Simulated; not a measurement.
# CH₃BClFO: a short trajectory

What does CH₃BClFO do in its first 10 fs with a Langevin thermostat, with the temperature set to 500 K?

Computed with an electronic-structure code, Gaussian basis. Level: revPBE/def2-SVP.

### 1 The geometry

The geometry comes from an earlier relaxation with PBE0-D4 in a triple-zeta def2 set; it is a stationary point, not always the lowest conformer.

SMILES `BOC(F)Cl`, 8 atoms, charge 0, spin multiplicity 1.

Atoms are counted from 1 here; the program's logs count them from 0.

Bond lengths: B1–O2 1.355 Å, B1–H6 1.199 Å, B1–H7 1.191 Å, O2–C3 1.371 Å, C3–F4 1.342 Å, C3–Cl5 1.773 Å, C3–H8 1.092 Å. Angles: O2–B1–H6 119.5°, O2–B1–H7 116.4°, H6–B1–H7 124.1°, B1–O2–C3 121.3°, O2–C3–F4 108.2°, O2–C3–Cl5 109.9°, O2–C3–H8 112.5°, F4–C3–Cl5 108.8°, F4–C3–H8 109.4°, Cl5–C3–H8 107.8°.

### 2 Dynamics

The input, in.yaml:

```yaml
crystal:
  periodic: [false, false, false]
  atoms:
    - {symbol: B, position_ang: [-0.346651, 1.330771, 0.185742]}
    - {symbol: O, position_ang: [0.557291, 0.331116, 0.330046]}
    - {symbol: C, position_ang: [0.265613, -0.953163, -0.051750]}
    - {symbol: F, position_ang: [0.500820, -1.764769, 0.990915]}
    - {symbol: Cl, position_ang: [1.311978, -1.434785, -1.399260]}
    - {symbol: H, position_ang: [-1.423728, 1.090205, -0.281948]}
    - {symbol: H, position_ang: [-0.002327, 2.412152, 0.546107]}
    - {symbol: H, position_ang: [-0.770896, -1.068526, -0.375652]}
basis:
  gaussian: {orbitals: def2-SVP}
hamiltonian: {xc: {name: revPBE}}
md: {timestep: 0.5 fs, n_steps: 20, ensemble: nvt_langevin, temperature: 500, initial_velocities: maxwell_boltzmann, friction: 0.01, seed: 73}
```

Started as:

```
$ dft run in.yaml --threads 2 --pin off --events-out ev --progress --plain --max-ram 4352MiB
```

Standard output (excerpt; [...] marks lines left out):

```text
Functional definition: revPBE
  name "revPBE"
  cite "Zhang & Yang, Phys. Rev. Lett. 80, 890 (1998) doi:10.1103/PhysRevLett.80.890"
  cite "Perdew, Burke & Ernzerhof, Phys. Rev. Lett. 77, 3865 (1996) doi:10.1103/PhysRevLett.77.3865"
[...]
972 factors; their error is unknown
[...]
mean field -19035.82925088 eV, -699.5538220213 hartree, gradient 6.9e-5 eV, S^2 0.000000; 0 other end points of the search recorded, 0 dependent functions left out
[...]
reference -19035.82928655 eV, -699.5538233321 hartree; 24, 24 occupied and 65, 65 virtual orbitals, 972 factors
md step     0: t =     0.00 fs  T =   437.5 K  F+E_penalty+E_count = -19035.82925088 eV  E_kin = 0.452410 eV  (26 SCF iters)
[...]
md step     5: t =     2.50 fs  T =   340.5 K  F+E_penalty+E_count = -19035.75168429 eV  E_kin = 0.352064 eV  (30 SCF iters)
[...]
md step    10: t =     5.00 fs  T =   303.9 K  F+E_penalty+E_count = -19035.67533922 eV  E_kin = 0.314247 eV  (31 SCF iters)
[...]
md step    15: t =     7.50 fs  T =   184.8 K  F+E_penalty+E_count = -19035.53232761 eV  E_kin = 0.191073 eV  (31 SCF iters)
[...]
md step    19: t =     9.50 fs  T =   221.6 K  F+E_penalty+E_count = -19035.55772245 eV  E_kin = 0.229180 eV  (31 SCF iters)
[...]
md step    20: t =    10.00 fs  T =   224.8 K  F+E_penalty+E_count = -19035.57908074 eV  E_kin = 0.232461 eV  (28 SCF iters)
Total energy: -19035.57911702 eV, -699.5446297715 hartree
Atom 0 at    -0.309229     1.378817     0.223175 Å, force     0.554579    -0.659582    -0.640752 eV/Å
Atom 1 at     0.620375     0.310638     0.330872 Å, force    -1.813832     1.539316    -0.191394 eV/Å
Atom 2 at     0.231880    -1.021135    -0.047200 Å, force    -0.318811     2.048824    -0.275719 eV/Å
Atom 3 at     0.448230    -1.724445     1.040456 Å, force     0.421445    -1.611026     0.974826 eV/Å
Atom 4 at     1.292823    -1.425641    -1.420428 Å, force     0.101740    -0.573023    -0.240364 eV/Å
Atom 5 at    -1.385611     1.163018    -0.332184 Å, force     0.068057    -0.181028     0.256119 eV/Å
Atom 6 at    -0.081249     2.570681     0.508837 Å, force     0.432485    -0.894866     0.196339 eV/Å
Atom 7 at    -0.851056    -1.142471    -0.346347 Å, force     0.554336     0.331385    -0.079055 eV/Å
Dipole moment:    -0.294827    -0.032768    -0.039929 e Å
```

Wall time 33 s (2 threads of Arm Neoverse V1, shared host).

### 3 Frames and traces

Step by step, with energies from the first frame:

| time (fs) | T (K) | potential (meV) | B1–H7 (Å) |
| --- | --- | --- | --- |
| 0.0 | 438 | 0.0 | 1.191 |
| 0.5 | 414 | 6.5 | 1.184 |
| 1.0 | 407 | 21.6 | 1.179 |
| 1.5 | 375 | 40.4 | 1.176 |
| 2.0 | 371 | 60.2 | 1.176 |
| 2.5 | 340 | 77.6 | 1.180 |
| 3.0 | 305 | 91.0 | 1.187 |
| 3.5 | 323 | 101.5 | 1.197 |
| 4.0 | 312 | 113.1 | 1.209 |
| 4.5 | 300 | 129.9 | 1.220 |
| 5.0 | 304 | 153.9 | 1.233 |
| 5.5 | 280 | 185.1 | 1.244 |
| 6.0 | 247 | 219.2 | 1.253 |
| 6.5 | 213 | 250.8 | 1.261 |
| 7.0 | 208 | 277.8 | 1.265 |
| 7.5 | 185 | 296.9 | 1.267 |
| 8.0 | 162 | 304.4 | 1.266 |
| 8.5 | 171 | 301.8 | 1.263 |
| 9.0 | 181 | 290.4 | 1.259 |
| 9.5 | 222 | 271.5 | 1.253 |
| 10.0 | 225 | 250.2 | 1.247 |

Positions (Å) and forces (eV/Å) at 10.0 fs:

```xyz
8

B    -0.309    1.379    0.223    0.555   -0.660   -0.641
O     0.620    0.311    0.331   -1.814    1.539   -0.191
C     0.232   -1.021   -0.047   -0.319    2.049   -0.276
F     0.448   -1.724    1.040    0.421   -1.611    0.975
Cl    1.293   -1.426   -1.420    0.102   -0.573   -0.240
H    -1.386    1.163   -0.332    0.068   -0.181    0.256
H    -0.081    2.571    0.509    0.432   -0.895    0.196
H    -0.851   -1.142   -0.346    0.554    0.331   -0.079
```

### 4 What came out

| quantity | value |
| --- | --- |
| length | 20 steps of 0.5 fs |
| temperature, first and last frame | 438, 225 K |
| temperature, second half | mean 218 K, from 162 to 304 K |
| swing of the potential | 304 meV |
| range of B1–H7 | 1.176 to 1.267 Å |

What this shows: The temperature starts at 438 K and ranges from 162 to 438 K; in so small a system it swings widely. The first value differs from the one set because the log counts other degrees of freedom than the draw of velocities did. B1–H7 swings as far as any bond, by 0.09 Å; no bond breaks. A run of 10 fs gives no averages.
